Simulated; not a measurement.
# Si2GeN: properties of a relaxed candidate

This session takes a relaxed cell of Si2GeN and sets out to compute bands, density of states and charges.

Method: DFT PBE, scalar-relativistic, plane waves, PAW.

1 further run of the same task is left out (it didn't finish). Runs told in other sessions of the task aren't counted.

**1. The structure to begin with**

Symmetry: P4/mmm, No. 123, tetragonal system. Conventional cell: a = 4.788 Å, b = 4.788 Å, c = 2.540 Å, α = 90.00°, β = 90.00°, γ = 90.00°. Si (site symmetry mmm) has 2 Ge at 2.39 Å and 2 Si at 2.54 Å in its first shell of neighbours. Ge (site symmetry 4/mmm) has 4 Si at 2.39 Å and 2 Ge at 2.54 Å in its first shell of neighbours. N (site symmetry 4/mmm) has 2 N at 2.54 Å and 8 Si at 2.71 Å in its first shell of neighbours.

Structure file:

```
CELL_PARAMETERS angstrom
4.78803 0.00000 0.00000
0.00000 4.78803 0.00000
0.00000 0.00000 2.54031
ATOMIC_POSITIONS crystal
Si 0.50000 0.00000 0.00000
Si 0.00000 0.50000 0.00000
Ge 0.00000 0.00000 0.00000
N 0.50000 0.50000 0.50000
```

It is the end of an earlier relaxation with the same method, from a database cell with other species swapped in; it is a trial structure. At a tolerance of 0.05 Å it has space group P4/mmm (No. 123); it has 14.56 Å³/atom, an uncorrected energy of +1.25 eV/atom over the elements.

**2. Electronic structure at the relaxed geometry**

The input, input.yaml:

```yaml
crystal:
  lattice:
    - [4.7880268024, 0.0, 0.0]
    - [0.0, 4.7880268024, 0.0]
    - [0.0, 0.0, 2.5403076816]
  atoms:
    - { symbol: Si, position: [0.5, 0.0, 0.0] }
    - { symbol: Si, position: [0.0, 0.5, 0.0] }
    - { symbol: Ge, position: [0.0, 0.0, 0.0] }
    - { symbol: "N", position: [0.5, 0.5, 0.5] }
basis:
  ecutwfc: 420
kpoints:
  mp_grid: { grid: [10, 10, 18] }
  band_path:
    path:
      - [[0.0, 0.0, 0.0], [0.0, 0.5, 0.0], [0.5, 0.5, 0.0], [0.0, 0.0, 0.0], [0.0, 0.0, 0.5], [0.0, 0.5, 0.5], [0.5, 0.5, 0.5], [0.0, 0.0, 0.5]]
      - [[0.0, 0.5, 0.0], [0.0, 0.5, 0.5]]
      - [[0.5, 0.5, 0.0], [0.5, 0.5, 0.5]]
    npoints: 14
hamiltonian:
  xc: pbe
scf:
  occupations: { method: gaussian, width: 0.1 }
  n_extra_bands: 10
output:
  forces: true
  stress: true
  eigenvalues: true
  populations: true
  dos: { projected: true, de: 0.02, nscf_kmesh: { grid: [12, 12, 22] } }
  bader: true
  write_density: true
  write_potential: true
  elf: true
  volumetric_format: npy
```

Started as:

```sh
$ dft run input.yaml --threads 1 --pin off --max-ram 2560MiB --backend cpu --events-out ev --progress --plain --runs-dir out
```

Standard output:

```text
Warning: RAYON_NUM_THREADS=1 ignored (pool sized by the plan → 1); use --threads N
scf.n_extra_bands = 10 over 14 filled bands (N_el = 27.0): the run solves 24 bands
Engine: dft, x86_64-unknown-linux-gnu
Pseudopotentials: kind: paw
Pseudopotential: Si, paw, valence charge 4, recommended cutoff 420 eV (normal), Si.paw
Pseudopotential: Ge, paw, valence charge 14, recommended cutoff 420 eV (normal), Ge.paw
Pseudopotential: N, paw, valence charge 5, recommended cutoff 420 eV (normal), N.paw
Functional definition: PBE
  parameter kappa = 0.804
  parameter beta = 0.06672455060314922
  exchange = pbe_x(kappa = kappa, mu = beta*pi^2/3)
  correlation = pbe_c(beta = beta)
Crystal: 4 atoms, lattice volume = 58.237 Å³
Basis set: ecut = 420 eV, 1109 PW (Γ), exchange–correlation on 72×72×36 points (8 copies of the dense FFT grid, shifted against one another)
Bands: 24, of which v1, the nominal top of the filled ones, is band 14 counted from 1 (13 counted from 0)
Symmetry: 16 space group operations
Space group: P4/mmm (ITA 123), of the structure as read, at distance tolerance 3.9e-5 Å
k-points: 210 of 1800
Non-local potential: Si, projectors of the file, l = 0: 2, l = 1: 2, l = 2: 2
Non-local potential: Ge, projectors of the file, l = 0: 2, l = 1: 2, l = 2: 3, l = 3: 1
Non-local potential: N, projectors of the file, l = 0: 2, l = 1: 2, l = 2: 1
PAW form: soft (Blöchl's): semilocal exchange-correlation on the pseudo side does not see the compensation charge
PAW one-centre angular grid: Si, 110 points (default); XC on 64 Gauss nodes
PAW one-centre angular grid: Ge, 590 points (default); XC on 64 Gauss nodes
PAW one-centre angular grid: N, 110 points (default); XC on 64 Gauss nodes
Initial density: superposition of atomic densities (neutral atoms: chi_scale 0, normalization atom), corrected by the library's trained network
Initial wavefunctions: pseudopotential atomic-orbital guess
Functional: x = pbe(κ = 0.804, μ = 0.2195149727645171), c = pbe(β = 0.06672455060314922)
SCF iter   1: F=—  HF=-5945.607311 eV  |F-HF|=—  |Δ(HF+E_count)|=         —  Δρ=5.78e-3  dr2=1.87e-2  ethr=1.77e-3  ⟨swp⟩=5.9  Hψ=25478  notcnv=0  defer=210
preconditioner: auto → none  [metal: Δε(μ)=0.009 eV  Ē_g=18.829 eV  σ=0.100 eV  W_gap=0.05  n_scr=8 (ndim 8)  ℏωp=25.3 eV  f_vac=0.000  D(μ)=2.37/eV (n_scr^D=14)  sad-step TF]
SCF iter   2: F=—  HF=-5945.605615 eV  |F-HF|=—  |Δ(HF+E_count)|=   1.70e-3  Δρ=3.53e-3  dr2=1.09e-2  ethr=6.93e-5  ⟨swp⟩=1.0  Hψ=6720  notcnv=0  defer=323
SCF iter   3: F=—  HF=-5945.604557 eV  |F-HF|=—  |Δ(HF+E_count)|=   1.06e-3  Δρ=1.06e-3  dr2=3.62e-4  ethr=4.04e-5  ⟨swp⟩=2.0  Hψ=6931  notcnv=0  defer=323
SCF iter   4: F=—  HF=-5945.604188 eV  |F-HF|=—  |Δ(HF+E_count)|=   3.69e-4  Δρ=2.41e-4  dr2=1.15e-5  ethr=1.34e-6  ⟨swp⟩=2.0  Hψ=6755  notcnv=0  defer=323
SCF iter   5: F=—  HF=-5945.604186 eV  |F-HF|=—  |Δ(HF+E_count)|=   1.75e-6  Δρ=9.50e-5  dr2=2.11e-6  ethr=4.24e-8  ⟨swp⟩=2.5  Hψ=6849  notcnv=0  defer=323
SCF iter   6: F=—  HF=-5945.604187 eV  |F-HF|=—  |Δ(HF+E_count)|=   1.37e-6  Δρ=1.32e-5  dr2=1.04e-7  ethr=7.82e-9  ⟨swp⟩=2.4  Hψ=5962  notcnv=0  defer=323
SCF iter   7: F=-5945.604187 eV  HF=-5945.604187 eV  |F-HF|=7.22e-9  |Δ(HF+E_count)|=   1.40e-8  Δρ=3.51e-6  dr2=9.26e-9  ethr=3.70e-10  ⟨swp⟩=11.6  Hψ=30415  notcnv=0
SCF 1 converged in 7 iterations: F = -5945.604187 eV  dr2 = 9.26e-9
NSCF: frozen V_eff on 129 k-points
NSCF: frozen V_eff on 336 k-points
SCF converged after 7 iterations
Free energy (F): -5945.604187 eV
Harris-Foulkes:  -5945.604187 eV  (|F-HF|=7.22e-9)
Internal energy: -5945.592144 eV  (E = F + TS)
E sigma→0 (E₀):  -5945.598166 eV
Entropy (-TS):   -0.012043 eV (-3.011 meV/atom)
Fermi energy:    9.301428 eV
--- Per-component energies (eV) ---
  E_band       = -91.218250
  E_kinetic    = 311.740562
  E_local      = -2827.974499  (includes V_loc(G=0)·N_el)
  E_nonlocal   = 516.783801
  E_hartree    = 1236.849225
  E_xc         = -244.632813
  E_vxc        = -232.539419  (∫ρ·V_xc dr)
  E_paw        = -3169.109400  (= ΣΔE_a)
  E_vpaw       = -332.929141  (= ΣTr[D̂ρ^β])
  E_aug_tail   = 0.000362  (compensation charges beyond the density's cutoff)
  E_ewald      = -1769.249382
  E_smearing   = -0.012043  (= −TS)
  E_closure    = 0.000000  (closes the sum)
  Σ components = -5945.604187   (vs F -5945.604187, Δ=0.00e0)
--- Forces (eV/Å), atoms counted from 1 ---
  atom   1  Si    -0.00000000     0.00000000     0.00000000
  atom   2  Si     0.00000000    -0.00000000     0.00000000
  atom   3  Ge     0.00000000     0.00000000     0.00000000
  atom   4  N      0.00000000    -0.00000000     0.00000000
  max |Σ_I F_I| component: 1.97e-30 eV/Å
--- Stress (GPa, compression-positive) ---
        0.001811       0.000000       0.000000
        0.000000       0.001811       0.000000
        0.000000       0.000000      -0.007786
  P = ⅓ Tr σ = -0.0014 GPa (-0.014 kbar)
--- Band table (eV; the first three rows and the last of 210) ---
  k-point 0: bands = ["-15.4059", "-15.2383", "-15.1733", "-15.1123", "-15.1123", "-5.4540", "-2.5734", "1.2885", "2.8602", "2.8602", "5.0258", "6.5921", "6.5921", "10.8199", "12.6566", "14.0432", "14.0432", "17.3837", "17.6922", "19.9687", "20.2776", "21.1032", "21.1032", "21.6873"]
  k-point 1: bands = ["-15.3956", "-15.2376", "-15.1728", "-15.1166", "-15.1166", "-5.3971", "-2.5224", "1.3560", "2.9245", "2.9245", "5.0818", "6.6418", "6.6418", "10.6045", "12.7220", "14.0371", "14.0371", "15.8226", "18.7394", "18.9042", "20.6653", "21.1515", "21.1515", "21.8444"]
  k-point 2: bands = ["-15.3657", "-15.2356", "-15.1713", "-15.1289", "-15.1289", "-5.2281", "-2.3704", "1.5582", "3.1168", "3.1168", "5.2473", "6.7882", "6.7882", "10.0062", "12.9175", "14.0121", "14.0121", "14.0533", "17.0658", "19.3731", "20.9073", "21.2642", "21.2642", "21.9405"]
  k-point 209: bands = ["-15.2527", "-15.2527", "-15.2115", "-15.1561", "-15.0605", "-2.5346", "2.0193", "3.7789", "3.7789", "4.7159", "4.7159", "4.8252", "4.8506", "10.2494", "10.2494", "13.0535", "13.2381", "15.2401", "15.4336", "15.4336", "15.8327", "17.5981", "17.8430", "18.1888"]
--- Löwdin populations: 4 sites ---
  site symbol       q [e]
     0     Si      3.6114
     1     Si      3.6114
     2     Ge     14.0094
     3      N      5.5681
  spilling = 0.007396 (of n_electrons = 27.000000)
--- Bader charges: 4 sites ---
  site symbol  charge [e]  shift [e]
     0     Si      0.5013     0.0021
     1     Si      0.5013     0.0021
     2     Ge     -0.1654     0.0040
     3      N     -0.8372     0.0002
  estimated error of the sums over rays = 4.5e-4 e
```

Wall time 2.6 min (1 thread of Intel Xeon at 2.50GHz (Skylake/Cascade Lake), shared host); peak memory 0.59 GiB.

Site by site:

```
atom  Löwdin electrons  Bader charge (e)  Bader volume (Å³)
 Si1              3.61             +0.50               14.4
 Si2              3.61             +0.50               14.4
 Ge3             14.01             -0.17               15.8
  N4              5.57             -0.84               13.5
```

The Löwdin counts miss 0.20 of the 27 electrons, which the atomic orbitals do not span, so they are no charges.

From bands.tsv, the levels nearest the Fermi level at the path's corners, in eV from the Fermi level:

| point | band 10 | band 11 | band 12 | band 13 | band 14 | band 15 | band 16 | band 17 |
| --- | --- | --- | --- | --- | --- | --- | --- | --- |
| Γ | -6.44 | -4.28 | -2.71 | -2.71 | 1.52 | 3.35 | 4.74 | 4.74 |
| X | -5.56 | -4.50 | -1.06 | -0.10 | 1.55 | 2.94 | 3.42 | 3.98 |
| M | -1.17 | -1.17 | -0.70 | 0.68 | 1.57 | 1.92 | 1.92 | 2.27 |
| Γ | -6.44 | -4.28 | -2.71 | -2.71 | 1.52 | 3.35 | 4.74 | 4.74 |
| Z | -2.72 | -2.64 | -2.44 | -2.44 | -1.58 | -1.58 | 0.30 | 2.32 |
| R | -3.29 | -2.51 | -2.10 | -1.95 | -1.43 | -1.18 | 1.18 | 1.89 |
| A | -4.59 | -4.59 | -4.48 | -4.45 | 0.95 | 0.95 | 3.75 | 3.94 |
| Z | -2.72 | -2.64 | -2.44 | -2.44 | -1.58 | -1.58 | 0.30 | 2.32 |
| X | -5.56 | -4.50 | -1.06 | -0.10 | 1.55 | 2.94 | 3.42 | 3.98 |
| R | -3.29 | -2.51 | -2.10 | -1.95 | -1.43 | -1.18 | 1.18 | 1.89 |
| M | -1.17 | -1.17 | -0.70 | 0.68 | 1.57 | 1.92 | 1.92 | 2.27 |
| A | -4.59 | -4.59 | -4.48 | -4.45 | 0.95 | 0.95 | 3.75 | 3.94 |

States per cell in windows of 1 eV, from dos.tsv and pdos.tsv (zero at the Fermi level):

```csv
from,to,total,Si 3s,Si 3p,Ge 4p,N 2p
-8,-7,0.72,0.28,0.17,0.15,0.03
-7,-6,0.89,0.30,0.24,0.20,0.07
-6,-5,1.07,0.19,0.38,0.29,0.11
-5,-4,1.21,0.16,0.45,0.22,0.27
-4,-3,1.81,0.14,0.71,0.26,0.58
-3,-2,2.06,0.14,0.68,0.40,0.74
-2,-1,2.21,0.15,0.49,0.36,1.10
-1,0,1.68,0.17,0.47,0.23,0.68
0,1,1.81,0.16,0.57,0.27,0.67
1,2,1.42,0.14,0.46,0.19,0.51
2,3,1.89,0.16,1.04,0.17,0.31
3,4,2.20,0.13,1.17,0.14,0.39
4,5,1.90,0.12,0.95,0.17,0.20
5,6,1.46,0.12,0.51,0.21,0.06
```

Below -8 eV lie 15 or so more states.

Density in a lattice plane of the grid's cell (edges 4.79 and 4.79 Å, at 0.000 of the third edge), which holds Si and Ge.

Ten even steps from '0' (0.03 e/Å³) to '9' (56.56 e/Å³):
```
531000000000000000000013
100000000000000000000000
000000000000000000000000
000000000000000000000000
000000000000000000000000
000000000000000000000000
000000000000000000000000
000000000000000000000000
000000000000000000000000
000000000000000000000000
000000000000000000000000
000000000000000000000000
000000000000000000000000
000000000000000000000000
000000000000000000000000
000000000000000000000000
000000000000000000000000
100000000000000000000000
531000000000000000000013
961000000000000000000016
```
Columns run along the first of these edges and rows up along the second, over one cell in 24 and 20 even steps from the bottom left corner. Atoms in the plane (fractional): Si at (0.50, 0.00), Si at (0.00, 0.50), Ge at (0.00, 0.00).

ELF in the same plane.

Ten even steps from ' ' (0.01) to '@' (0.88):
```
      --==**%%@@@@%%++==++==++%%@@@@%%**==--    
....::====**##%%%%##++======++##%%%%##**====::..
--======++++****####**++++++**####****++++======
******++++==----==++++++++++++++==----==++++****
%%%%%%##++--::..::::----------::::..::--++##%%%%
@@@@@@##++--............::............--++##@@@@
@@@@%%%%**==::......................::==**%%%%@@
**********==::......................::==********
**++==++**++--::..................::--++**++==++
%%**====++++--::..................::--++++====**
**++==++**++--::..................::--++**++==++
**********==::......................::==********
@@@@%%%%**==::......................::==**%%%%@@
@@@@@@##++--............::............--++##@@@@
%%%%%%##++--::..::::----------::::..::--++##%%%%
******++++==----==++++++++++++++==----==++++****
--======++++****####**++++++**####****++++======
....::====**##%%%%##++======++##%%%%##**====::..
      --==**%%@@@@%%++==++==++%%@@@@%%**==--    
::    ::==**%%@@@@%%++**%%**++%%@@@@%%**==::    
```
Columns run along the first of these edges and rows up along the second, over one cell in 24 and 20 even steps from the bottom left corner. Atoms in the plane (fractional): Si at (0.50, 0.00), Si at (0.00, 0.50), Ge at (0.00, 0.00).

Both are smooth fields of the valence electrons: close to the nuclei they are not physical.

Maxima of ELF outside the ion cores: 0.88 on the Si–Ge line, 1.0 Å from Si; 0.84 in the shell around N, 0.6 Å from N; 0.84 on the Si–Si line, 1.0 Å from Si.

**3. Variant: pseudopotentials.kind nc**

The input, input.yaml:

```yaml
crystal:
  lattice:
    - [4.7880268024, 0.0, 0.0]
    - [0.0, 4.7880268024, 0.0]
    - [0.0, 0.0, 2.5403076816]
  atoms:
    - { symbol: Si, position: [0.5, 0.0, 0.0] }
    - { symbol: Si, position: [0.0, 0.5, 0.0] }
    - { symbol: Ge, position: [0.0, 0.0, 0.0] }
    - { symbol: "N", position: [0.5, 0.5, 0.5] }
basis:
  ecutwfc: 420
kpoints:
  mp_grid: { grid: [10, 10, 18] }
hamiltonian:
  xc: pbe
  pseudopotentials: { kind: nc }
scf:
  occupations: { method: gaussian, width: 0.1 }
output:
  forces: true
  eigenvalues: true
  stress: true
```

Started as:

```sh
$ dft run input.yaml --threads 1 --pin off --max-ram 2560MiB --backend cpu --events-out ev --progress --plain --runs-dir out
```

Standard output, shortened:

```text
Warning: basis.ecutwfc = 420 eV is below the records' recommended 1240 eV, and the density's cutoff is lower with it unless basis.ecutrho_ratio is high enough to keep the records' density cutoff: compare with a run at a higher cutoff
Warning: RAYON_NUM_THREADS=1 ignored (pool sized by the plan → 1); use --threads N
[...]
Pseudopotentials: kind: nc
Pseudopotential: Si, nc, valence charge 4, recommended cutoff 489.804952 eV (normal), Si.nc.paw
Pseudopotential: Ge, nc, valence charge 14, recommended cutoff 1061.244064 eV (normal), Ge.nc.paw
Pseudopotential: N, nc, valence charge 5, recommended cutoff 1240 eV (normal), N.nc.paw
[... 1 set-up line as earlier in the session ...]
[...]
Crystal: 4 atoms, lattice volume = 58.237 Å³
Basis set: ecut = 420 eV, 1109 PW (Γ), exchange–correlation on 72×72×36 points (8 copies of the dense FFT grid, shifted against one another)
Bands: 18, of which v1, the nominal top of the filled ones, is band 14 counted from 1 (13 counted from 0)
[... 1 set-up line as earlier in the session ...]
[...]
the search or the solves at the SCF's close seem to have found levels that the self-consistency loop had missed (the run counts 1). By its estimate they hold under 1e-12 electrons; where the run keeps them, the occupations were computed again with them
[...]
SCF converged after 9 iterations
Free energy (F): -2829.981498 eV
[...]
E sigma→0 (E₀):  -2829.977197 eV
Entropy (-TS):   -0.008601 eV (-2.150 meV/atom)
Fermi energy:    9.971936 eV
[...]
--- Forces (eV/Å), atoms counted from 1 ---
  atom   1  Si    -0.00000000     0.00000000     0.00000000
  atom   2  Si     0.00000000    -0.00000000     0.00000000
  atom   3  Ge    -0.00000000    -0.00000000     0.00000000
  atom   4  N      0.00000000     0.00000000     0.00000000
[...]
--- Stress (GPa, compression-positive) ---
       -4.053364       0.000000       0.000000
        0.000000      -4.053364       0.000000
        0.000000       0.000000     -10.161162
  P = ⅓ Tr σ = -6.0893 GPa (-60.893 kbar)
--- Band table (eV; the first three rows and the last of 210) ---
  k-point 0: bands = ["-14.8030", "-14.1735", "-14.1735", "-14.1710", "-14.0050", "-5.6416", "-2.7823", "2.0930", "3.4546", "3.4546", "5.1307", "7.1792", "7.1792", "11.7887", "13.8096", "15.0301", "15.0301", "17.6854"]
[...]
```

It took 44 s on 1 thread of Intel Xeon at 2.50GHz (Skylake/Cascade Lake), shared host; peak memory 0.39 GiB.

```
    run     ending   energy change  pressure (GPa)  gap (eV)  force (eV/Å)  cycles     time
 step 2  converged               -             0.0      0.00          0.00       7  2.6 min
variant  converged  not comparable            -6.1      0.00          0.00       9     44 s
```

Total energies don't compare across a change of potentials; the pressure goes from 0.0 to -6.1 GPa. The cutoff is far under what these potentials recommend, so these values carry a basis error that can be large.

**4. Results**

| quantity | value |
| --- | --- |
| gap | none (metal) |
| states at the Fermi level | 1.94 per eV per cell |
| Bader charges | Si +0.50, Ge -0.17, N -0.84 e |

In words: There is no gap at this level. Of the projected weight within 0.25 eV of the Fermi level, the largest part is N 2p (35 %) and Si 3p (33 %). Bader charges reach 0.8 e, so charge transfer in this metal is moderate. The final runs have no spin polarisation, so a magnetic state may lie lower.
